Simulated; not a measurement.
# SrSn2As2: the cell at several levels of theory, part 3 of 3

Plane waves.

## 4. Relaxing with PBE-D4

Input file input.yaml:

```yaml
crystal:
  lattice:
    - [2.1130579964, 1.219974603, 8.8083577142]
    - [-2.1130579964, 1.219974603, 8.8083577142]
    - [0.0, -2.4399492061, 8.8083577142]
  atoms:
    - { symbol: Sr, position: [0.0, 0.0, 0.0] }
    - { symbol: Sn, position: [0.2084425736, 0.2084425736, 0.2084425736] }
    - { symbol: Sn, position: [0.7915574264, 0.7915574264, 0.7915574264] }
    - { symbol: As, position: [0.4065950266, 0.4065950266, 0.4065950266] }
    - { symbol: As, position: [0.5934049734, 0.5934049734, 0.5934049734] }
kpoints:
  mp_grid: { grid: [6, 6, 6] }
hamiltonian:
  xc: pbe
  dispersion: d4
scf:
  occupations: { method: fermi_dirac, width: 0.02 }
relax:
  f_tol: 0.005
  cell: {}
```

Launch:

```bash
dft run input.yaml --threads 2 --pin off --max-ram 20275MiB --backend cpu --events-out ev --progress --plain --runs-dir out
```

What it wrote:

```text
basis.fft_grid_basis auto: the FFT boxes are laid along the combinations [[1, 0, -1], [0, 1, -1], [0, 0, 1]] of the cell's own vectors, 4.226, 4.226 and 9.140 Å long. The dense box has 30×30×64 points. Along the cell's own vectors, as sized, it would have 64×64×64, 4.55 times as many. Of the 12 symmetry operations that the crystal satisfies within crystal.symmetry.tolerance (time reversal apart; of a slab, those that keep its plane) the dense box along the cell's own vectors carries 12, and the one as laid loses 8 of those. basis.fft_grid_basis: typed keeps the cell's own vectors: state it where this run's energies or levels are differenced outside the engine with another run's, or held beside a run that keeps those vectors.
Engine: dft, x86_64-unknown-linux-gnu
Pseudopotentials: kind: paw
Pseudopotential: Sr, paw, valence charge 10, recommended cutoff 420 eV (normal), Sr.paw
Pseudopotential: Sn, paw, valence charge 14, recommended cutoff 420 eV (normal), Sn.paw
Pseudopotential: As, paw, valence charge 15, recommended cutoff 420 eV (normal), As.paw
Functional definition: PBE
  parameter kappa = 0.804
  parameter beta = 0.06672455060314922
  exchange = pbe_x(kappa = kappa, mu = beta*pi^2/3)
  correlation = pbe_c(beta = beta)
Crystal: 5 atoms, lattice volume = 136.241 Å³
Basis set: ecut = 420 eV, 2627 PW (Γ), FFT grids on a1−a3, a2−a3, a3, exchange–correlation on 60×60×128 points (8 copies of the dense FFT grid, shifted against one another)
Bands: 41, of which v1, the nominal top of the filled ones, is band 34 counted from 1 (33 counted from 0)
Symmetry: 12 space group operations
Space group: R-3m (ITA 166), of the structure as read, at distance tolerance 5.1e-5 Å
k-points: 32 of 216
Non-local potential: Sr, projectors of the file, l = 0: 3, l = 1: 2, l = 2: 2
Non-local potential: Sn, projectors of the file, l = 0: 2, l = 1: 2, l = 2: 2, l = 3: 2
Non-local potential: As, projectors of the file, l = 0: 2, l = 1: 2, l = 2: 3, l = 3: 1
PAW form: soft (Blöchl's): semilocal exchange-correlation on the pseudo side does not see the compensation charge
PAW one-centre angular grid: Sr, 110 points (default); XC on 64 Gauss nodes
PAW one-centre angular grid: Sn, 590 points (default); XC on 64 Gauss nodes
PAW one-centre angular grid: As, 590 points (default); XC on 64 Gauss nodes
Initial density: superposition of atomic densities (neutral atoms: chi_scale 0, normalization atom), corrected by the library's trained network
Initial wavefunctions: pseudopotential atomic-orbital guess
Functional: x = pbe(κ = 0.804, μ = 0.2195149727645171), c = pbe(β = 0.06672455060314922)
SCF iter   1: F=—  HF=-25309.361649 eV  |F-HF|=—  |Δ(HF+E_count)|=         —  Δρ=1.64e-3  dr2=7.71e-3  ethr=1.77e-3  ⟨swp⟩=9.8  Hψ=6403  notcnv=0
preconditioner: auto → Resta (q_TF=auto, 2.430 Å⁻¹)  ε∞=4.5  [insulator: Δε(μ)=0.113 eV  Ē_g=7.628 eV  σ=0.020 eV  W_gap=0.86  n_scr=36 (ndim 8)  ℏωp=14.2 eV  f_vac=0.000  D(μ)=0.10/eV (n_scr^D=0)  ε∞_Penn≈4.5]
SCF iter   2: F=—  HF=-25309.360360 eV  |F-HF|=—  |Δ(HF+E_count)|=   1.29e-3  Δρ=1.00e-3  dr2=4.38e-3  ethr=1.13e-5  ⟨swp⟩=2.7  Hψ=2599  notcnv=0  defer=64
SCF iter   3: F=—  HF=-25309.359781 eV  |F-HF|=—  |Δ(HF+E_count)|=   5.79e-4  Δρ=4.93e-4  dr2=5.40e-4  ethr=6.44e-6  ⟨swp⟩=2.0  Hψ=1551  notcnv=0  defer=64
SCF iter   4: F=—  HF=-25309.359776 eV  |F-HF|=—  |Δ(HF+E_count)|=   4.55e-6  Δρ=1.97e-4  dr2=1.29e-4  ethr=7.94e-7  ⟨swp⟩=2.0  Hψ=1502  notcnv=0  defer=64
SCF iter   5: F=—  HF=-25309.359772 eV  |F-HF|=—  |Δ(HF+E_count)|=   4.03e-6  Δρ=7.28e-5  dr2=3.25e-5  ethr=1.90e-7  ⟨swp⟩=2.0  Hψ=2303  notcnv=0  defer=64
SCF iter   6: F=—  HF=-25309.359773 eV  |F-HF|=—  |Δ(HF+E_count)|=   1.02e-6  Δρ=3.30e-5  dr2=7.05e-6  ethr=4.78e-8  ⟨swp⟩=2.0  Hψ=2299  notcnv=0  defer=64
SCF iter   7: F=—  HF=-25309.359773 eV  |F-HF|=—  |Δ(HF+E_count)|=   6.23e-7  Δρ=6.20e-6  dr2=1.38e-7  ethr=1.04e-8  ⟨swp⟩=2.0  Hψ=1439  notcnv=0  defer=64
SCF iter   8: F=-25309.359773 eV  HF=-25309.359773 eV  |F-HF|=5.21e-8  |Δ(HF+E_count)|=   2.32e-8  Δρ=3.05e-6  dr2=6.09e-8  ethr=1.47e-10  ⟨swp⟩=5.0  Hψ=4423  notcnv=0
SCF 1 converged in 8 iterations: F = -25309.359773 eV  dr2 = 6.09e-8
relax step   1: F+E_penalty+E_count = -25309.35977271 eV  Δ(F+E_penalty+E_count) = +0.000e0 eV  max|allowed force component| = 9.840e-3 eV/Å  Δτ_max = 0.0000 Å  P = +0.224 GPa  Ω = 136.241 Å³  (8 SCF iters, dr2 threshold 1.00e-7 eV, accepted)
Crystal: 5 atoms, lattice volume = 137.138 Å³
Basis set: ecut = 420 eV, 2663 PW (Γ), FFT grids on a1−a3, a2−a3, a3, exchange–correlation on 60×60×128 points (8 copies of the dense FFT grid, shifted against one another)
Initial density: handed on by an earlier stage of this run
Initial wavefunctions: those handed on with the density
iter 1 solved again at ethr=2.61e-6 eV; its pass at ethr=3.10e-3 eV (dr2=1.77e-3 eV) is discarded
SCF iter   1: F=—  HF=-25309.360247 eV  |F-HF|=—  |Δ(HF+E_count)|=         —  Δρ=3.62e-4  dr2=1.74e-3  ethr=2.61e-6  ⟨swp⟩=2.4  Hψ=6259  notcnv=0
preconditioner: auto → Resta (q_TF=auto, 2.427 Å⁻¹)  ε∞=4.5  [insulator: Δε(μ)=0.118 eV  Ē_g=7.621 eV  σ=0.020 eV  W_gap=0.86  n_scr=36 (ndim 8)  ℏωp=14.2 eV  f_vac=0.001  D(μ)=0.11/eV (n_scr^D=0)  ε∞_Penn≈4.5]
SCF iter   2: F=—  HF=-25309.359993 eV  |F-HF|=—  |Δ(HF+E_count)|=   2.54e-4  Δρ=1.61e-4  dr2=6.56e-5  ethr=2.56e-6  ⟨swp⟩=2.0  Hψ=1442  notcnv=0
SCF iter   3: F=—  HF=-25309.359977 eV  |F-HF|=—  |Δ(HF+E_count)|=   1.62e-5  Δρ=7.97e-5  dr2=1.47e-5  ethr=9.65e-8  ⟨swp⟩=2.0  Hψ=1588  notcnv=0
SCF iter   4: F=—  HF=-25309.359975 eV  |F-HF|=—  |Δ(HF+E_count)|=   1.73e-6  Δρ=2.74e-5  dr2=1.57e-6  ethr=2.15e-8  ⟨swp⟩=2.0  Hψ=2368  notcnv=0
SCF iter   5: F=—  HF=-25309.359975 eV  |F-HF|=—  |Δ(HF+E_count)|=   1.17e-7  Δρ=1.20e-5  dr2=3.26e-7  ethr=2.31e-9  ⟨swp⟩=2.0  Hψ=2368  notcnv=0
SCF iter   6: F=-25309.359975 eV  HF=-25309.359975 eV  |F-HF|=2.27e-9  |Δ(HF+E_count)|=   1.12e-7  Δρ=3.48e-6  dr2=2.01e-8  ethr=1.87e-10  ⟨swp⟩=5.0  Hψ=4962  notcnv=0
SCF 2 converged in 6 iterations: F = -25309.359975 eV  dr2 = 2.01e-8
relax step   2: F+E_penalty+E_count = -25309.35997526 eV  Δ(F+E_penalty+E_count) = -2.025e-4 eV  max|allowed force component| = 5.032e-3 eV/Å  Δτ_max = 0.0039 Å  P = -0.113 GPa  Ω = 137.138 Å³  energy of the carried Pulay correction = -1.302e-4 eV  (6 SCF iters, dr2 threshold 1.27e-7 eV, accepted)
Crystal: 5 atoms, lattice volume = 136.855 Å³
Basis set: ecut = 420 eV, 2651 PW (Γ), FFT grids on a1−a3, a2−a3, a3, exchange–correlation on 60×60×128 points (8 copies of the dense FFT grid, shifted against one another)
iter 1 solved again at ethr=2.46e-7 eV; its pass at ethr=3.10e-3 eV (dr2=1.68e-4 eV) is discarded
SCF iter   1: F=—  HF=-25309.360161 eV  |F-HF|=—  |Δ(HF+E_count)|=         —  Δρ=1.13e-4  dr2=1.62e-4  ethr=2.46e-7  ⟨swp⟩=2.1  Hψ=6019  notcnv=0
preconditioner: auto → Resta (q_TF=auto, 2.428 Å⁻¹)  ε∞=4.5  [insulator: Δε(μ)=0.115 eV  Ē_g=7.622 eV  σ=0.020 eV  W_gap=0.85  n_scr=36 (ndim 8)  ℏωp=14.2 eV  f_vac=0.000  D(μ)=0.11/eV (n_scr^D=0)  ε∞_Penn≈4.5]
SCF iter   2: F=—  HF=-25309.360139 eV  |F-HF|=—  |Δ(HF+E_count)|=   2.27e-5  Δρ=5.18e-5  dr2=5.61e-6  ethr=2.38e-7  ⟨swp⟩=2.0  Hψ=1438  notcnv=0
SCF iter   3: F=—  HF=-25309.360138 eV  |F-HF|=—  |Δ(HF+E_count)|=   1.11e-6  Δρ=2.60e-5  dr2=1.34e-6  ethr=8.24e-9  ⟨swp⟩=2.4  Hψ=1878  notcnv=0
SCF iter   4: F=—  HF=-25309.360138 eV  |F-HF|=—  |Δ(HF+E_count)|=   4.18e-8  Δρ=8.25e-6  dr2=1.37e-7  ethr=1.97e-9  ⟨swp⟩=2.0  Hψ=2368  notcnv=0
SCF iter   5: F=-25309.360138 eV  HF=-25309.360138 eV  |F-HF|=3.32e-9  |Δ(HF+E_count)|=   1.02e-8  Δρ=3.43e-6  dr2=2.83e-8  ethr=6.55e-11  ⟨swp⟩=5.0  Hψ=4997  notcnv=0
SCF 3 converged in 5 iterations: F = -25309.360138 eV  dr2 = 2.83e-8
relax step   3: F+E_penalty+E_count = -25309.36013763 eV  Δ(F+E_penalty+E_count) = -1.624e-4 eV  max|allowed force component| = 3.431e-3 eV/Å  Δτ_max = 0.0013 Å  P = -0.003 GPa  Ω = 136.855 Å³  energy of the carried Pulay correction = -8.922e-5 eV  (5 SCF iters, dr2 threshold 4.45e-8 eV, accepted)
Initial wavefunctions: pseudopotential atomic-orbital guess (no wavefunctions were taken with the density)
iter 1 solved again at ethr=2.18e-6 eV; its pass at ethr=3.10e-3 eV (dr2=1.48e-3 eV) is discarded
SCF iter   1: F=—  HF=-25309.360221 eV  |F-HF|=—  |Δ(HF+E_count)|=         —  Δρ=9.04e-6  dr2=7.73e-8  ethr=2.18e-6  ⟨swp⟩=3.0  Hψ=9366  notcnv=0
eigensolver tolerance schedule: the retry pair's looser diagonalisation over-reported the residual by 19194.52 of it (diagonalisation noise at an unbounded share of the residual, at the tolerance the schedule requests for it); recorded, not acted on — ethr = c·dr2/N_el stays at c = 1.0e-1
preconditioner: auto → Resta (q_TF=auto, 2.428 Å⁻¹)  ε∞=4.5  [insulator: Δε(μ)=0.116 eV  Ē_g=7.623 eV  σ=0.020 eV  W_gap=0.85  n_scr=36 (ndim 8)  ℏωp=14.2 eV  f_vac=0.000  D(μ)=0.11/eV (n_scr^D=0)  ε∞_Penn≈4.5]
SCF iter   2: F=—  HF=-25309.360224 eV  |F-HF|=—  |Δ(HF+E_count)|=   2.85e-6  Δρ=4.70e-6  dr2=2.20e-8  ethr=1.14e-10  ⟨swp⟩=4.1  Hψ=3767  notcnv=0
SCF iter   3: F=—  HF=-25309.360224 eV  |F-HF|=—  |Δ(HF+E_count)|=   6.66e-8  Δρ=2.86e-6  dr2=8.95e-9  ethr=3.23e-11  ⟨swp⟩=2.0  Hψ=1836  notcnv=0
SCF iter   4: F=—  HF=-25309.360224 eV  |F-HF|=—  |Δ(HF+E_count)|=   4.36e-8  Δρ=7.43e-7  dr2=1.19e-9  ethr=1.32e-11  ⟨swp⟩=2.0  Hψ=2048  notcnv=0
SCF iter   5: F=—  HF=-25309.360224 eV  |F-HF|=—  |Δ(HF+E_count)|=  1.46e-10  Δρ=5.64e-7  dr2=3.51e-10  ethr=1.75e-12  ⟨swp⟩=2.0  Hψ=1522  notcnv=0
SCF iter   6: F=—  HF=-25309.360224 eV  |F-HF|=—  |Δ(HF+E_count)|=  2.26e-10  Δρ=2.42e-7  dr2=6.04e-11  ethr=1.00e-12  ⟨swp⟩=2.5  Hψ=2008  notcnv=0
SCF iter   7: F=-25309.360224 eV  HF=-25309.360224 eV  |F-HF|=1.46e-11  |Δ(HF+E_count)|=    0.00e0  Δρ=8.80e-8  dr2=1.01e-11  ethr=1.00e-12  ⟨swp⟩=4.1  Hψ=4207  notcnv=0
SCF 4 converged in 7 iterations: F = -25309.360224 eV  dr2 = 1.01e-11
relax step   4: F+E_penalty+E_count = -25309.36022402 eV  Δ(F+E_penalty+E_count) = -8.639e-5 eV  max|allowed force component| = 3.430e-3 eV/Å  Δτ_max = 0.0000 Å  P = -0.003 GPa  Ω = 136.855 Å³  stress off target by 4.17e-3 GPa  SCF on the basis re-selected at this cell (its energy is not comparable with the rows above)  (7 SCF iters)
basis re-selected at this cell: Δ(F+E_penalty+E_count) = -8.639e-5 eV, ΔP = +0.000 GPa vs the last step (what re-selecting the basis moved, of the pressure what is left beyond the Pulay correction that the steps carried, after the strain that the cell walked since its last selection, with what the two solves' SCF thresholds leave and, on support functions, any second-order correction that the steps lacked; it is no measure of the basis error at this ecutwfc). This SCF's stress stands 4.17e-3 GPa from its target on what of the cell is left free (relax.cell.stress_tol is 5.00e-2 GPa) and its largest allowed force component is 3.43e-3 eV/Å (relax.f_tol is 5.00e-3 eV/Å): within both
SCF converged after 7 iterations
Free energy (F): -25309.360224 eV
Harris-Foulkes:  -25309.360224 eV  (|F-HF|=1.46e-11)
Internal energy: -25309.360024 eV  (E = F + TS)
E sigma→0 (E₀):  -25309.360124 eV
Entropy (-TS):   -0.000201 eV (-0.040 meV/atom)
Fermi energy:    9.983757 eV
--- Per-component energies (eV) ---
  E_band       = -759.442601
  E_kinetic    = 825.860822
  E_local      = -6318.529437  (includes V_loc(G=0)·N_el)
  E_nonlocal   = -1204.555861
  E_hartree    = 3368.231115
  E_xc         = -1098.629101
  E_vxc        = -514.772172  (∫ρ·V_xc dr)
  E_paw        = -14635.734610  (= ΣΔE_a)
  E_vpaw       = -283.908195  (= ΣTr[D̂ρ^β])
  E_aug_tail   = 0.000013  (compensation charges beyond the density's cutoff)
  E_ewald      = -6244.301872
  E_disp       = -1.701092  (pairwise vdW)
  E_smearing   = -0.000201  (= −TS)
  E_closure    = 0.000000  (closes the sum)
  Σ components = -25309.360224   (vs F -25309.360224, Δ=0.00e0)
--- Forces (eV/Å), atoms counted from 1 ---
  atom   1  Sr     0.00000000    -0.00000000     0.00000000
  atom   2  Sn     0.00000000    -0.00000000     0.00342977
  atom   3  Sn     0.00000000     0.00000000    -0.00342977
  atom   4  As     0.00000000    -0.00000000     0.00237173
  atom   5  As     0.00000000     0.00000000    -0.00237173
  max |Σ_I F_I| component: 7.89e-31 eV/Å
--- Stress (GPa, compression-positive) ---
       -0.002240       0.000000      -0.000000
        0.000000      -0.002240       0.000000
       -0.000000       0.000000      -0.004174
  P = ⅓ Tr σ = -0.0029 GPa (-0.029 kbar)
--- Relaxed structure (3 steps of the walk, 3 accepted, 1 SCFs on fresh bases) ---
  F+E_penalty+E_count = -25309.36022402 eV   max|allowed force component| = 3.430e-3 eV/Å   (the final SCF, on the basis selected at the relaxed cell)
  cell:  # Å, volume = 136.8554 Å³
    - [2.115631126708187, 1.2214602004942212, 8.826558813566372]
    - [-2.115631126708187, 1.2214602004942212, 8.826558813566372]
    - [5.49475135827574e-35, -2.442920401038547, 8.826558813559439]
  atoms:
    - { symbol: Sr, position: [-5.391707754195985e-32, -5.389125335010899e-32, 1.077518468211788e-31] }
    - { symbol: Sn, position: [0.2084181766281813, 0.2084181766281813, 0.2084181766281813] }
    - { symbol: Sn, position: [0.7915818233718186, 0.7915818233718186, 0.7915818233718185] }
    - { symbol: As, position: [0.40669382030977674, 0.40669382030977674, 0.4066938203097767] }
    - { symbol: As, position: [0.5933061796902231, 0.5933061796902231, 0.593306179690223] }
```

Run time: 12 s. Hardware: 2 threads of AMD EPYC 7R13 (Zen 3), shared host; peak memory 0.73 GiB.

Step by step:

| step | energy change (meV/atom) | largest force (eV/Å) | pressure (GPa) | volume (Å³/atom) |
| --- | --- | --- | --- | --- |
| 1 | 0.0 | 0.0098 | 0.22 | 27.248 |
| 2 | 0.0 | 0.0050 | -0.11 | 27.428 |
| 3 | -0.1 | 0.0034 | 0.00 | 27.371 |
| 4 | -0.1 | 0.0034 | 0.00 | 27.371 |

The table lists every geometry solved, with passes on a fresh basis, whose energies don't compare exactly with the rows above.

|  | before | after | change |
| --- | --- | --- | --- |
| a (Å) | 4.226 | 4.231 | +0.12 % |
| c (Å) | 26.425 | 26.480 | +0.21 % |
| volume (Å³/atom) | 27.248 | 27.371 | +0.45 % |
| shortest distance (Å) | 2.795 | 2.798 | +0.11 % |
| space group | R-3m | R-3m | same |

## 5. The cells side by side

The summary covers parts 1 to 3.

```
       level  a (Å)   c (Å)  volume (Å³/atom)  space group  SCF geometries
  PBE-D3(BJ)  4.226  26.425            27.248         R-3m               6
r2SCAN+rVV10  4.226  26.619            27.449         R-3m               5
      PBE-D4  4.231  26.480            27.371         R-3m               4
```

**Reading.** The first relaxation changed the volume by -0.1 % from the start. PBE-D3(BJ) gives the smallest cell and r2SCAN+rVV10 the largest; they differ by 0.7 % in volume, a mean of 0.2 % in length.
